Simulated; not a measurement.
# SnNO: the cost of one run

Program: an electronic-structure code. Level of theory: DFT PBE+D3(BJ), scalar-relativistic, plane waves, PAW. These are calculated values, not measurements.

2 further runs of the same task are left out: 2 set aside as unsound or not needed.

## 1. The structure to begin with

The structure is orthorhombic, space group Pmm2 (No. 25). Conventional cell: a = 3.820 Å, b = 3.820 Å, c = 18.963 Å, α = 90.00°, β = 90.00°, γ = 90.00°. Around Sn (site symmetry mm2) lie 4 O at 2.25 Å. O (site symmetry mm2) has 4 Sn at 2.25 Å as nearest neighbours. N (site symmetry mm2) is surrounded by 1 N at 1.10 Å.

As a file:

```xyz
6
Lattice="3.8202 0.0003 0.0000 -0.0003 3.8202 0.0000 0.0000 0.0000 18.9630" Properties=species:S:1:pos:R:3 pbc="T T T"
Sn    3.8196    3.8202    4.0000
O     3.8198    1.9102    5.1815
O     1.9096    3.8201    5.1815
Sn    1.9097    1.9100    6.3630
N     1.9096    3.8201    8.4630
N     1.9096    3.8201    9.5630
```

This is the geometry of the first run shown, built on a cell relaxed beforehand with the same method.

## 2. The scan

Atoms count from 1 in the order of the input.

N2 is moved over the surface cell; relaxed at each place: the height of the adsorbate's atoms; substrate rigid; the origin of the map has the adsorbate above Sn4.

The axes are (1) position of N5 along the first surface vector, from above Sn4: 8 values from 0.000 to 0.875, periodic; (2) position of N5 along the second surface vector, from above Sn4: 8 values from 0.000 to 0.875, periodic.

Relaxed at each point: the height of the adsorbate's atoms; substrate rigid. Points are written as (first, second).

The two vectors of the plane (Å): (3.820, 0.000, 0.000); (0.000, 3.820, 0.000).

## 3. The run at (0/8, 4/8) of the map's two axes

File input.yaml:

```yaml
crystal:
  lattice:
    - [3.82015263, 0.0002954461, 0.0]
    - [-0.0003145178, 3.8201526285, 0.0]
    - [0.0, 0.0, 18.9630377374]
  atoms:
    - { symbol: Sn, position: [0.9999452828, 0.9999452828, 0.2109366682] }
    - { symbol: O, position: [0.9999460977, 0.4999460977, 0.2732430816] }
    - { symbol: O, position: [0.4999460977, 0.9999460977, 0.2732430816] }
    - { symbol: Sn, position: [0.4999452828, 0.4999452828, 0.3355494951] }
    - { symbol: "N", position: [0.4999452828, 0.9999452828, 0.4462912459] }
    - { symbol: "N", position: [0.4999452828, 0.9999452828, 0.5042988296] }
basis:
  ecutwfc: 420
kpoints:
  mp_grid: { grid: [7, 7, 1] }
hamiltonian:
  xc: pbe
  pseudopotentials: { kind: paw, paw: { folder: soft_1 } }
  dispersion: d3bj
scf:
  occupations: { method: gaussian, width: 0.05 }
output:
  forces: true
  eigenvalues: true
  write_density: true
  write_potential: true
  elf: true
  volumetric_format: npy
relax:
  adjacent_minimum: "off"
  f_tol: 0.025
  max_steps: 16
  constraints: [{ sites: [0, 1, 2, 3] }, { sites: [4, 5], fix: xy }]
efield:
  axis: 3
  dipole_correction: true
  ramp_width: 0.04
```

On the command line:

```
$ dft run input.yaml --threads 1 --pin off --max-ram 3072MiB --backend cpu --events-out ev --progress --plain --runs-dir out
```

**Question.** How long does this run take on 1 thread of Intel Xeon Platinum 8259CL at 2.50GHz (Skylake/Cascade Lake), shared host, and how much memory does it need?

About 2.3 min, with a peak of 0.53 GiB.
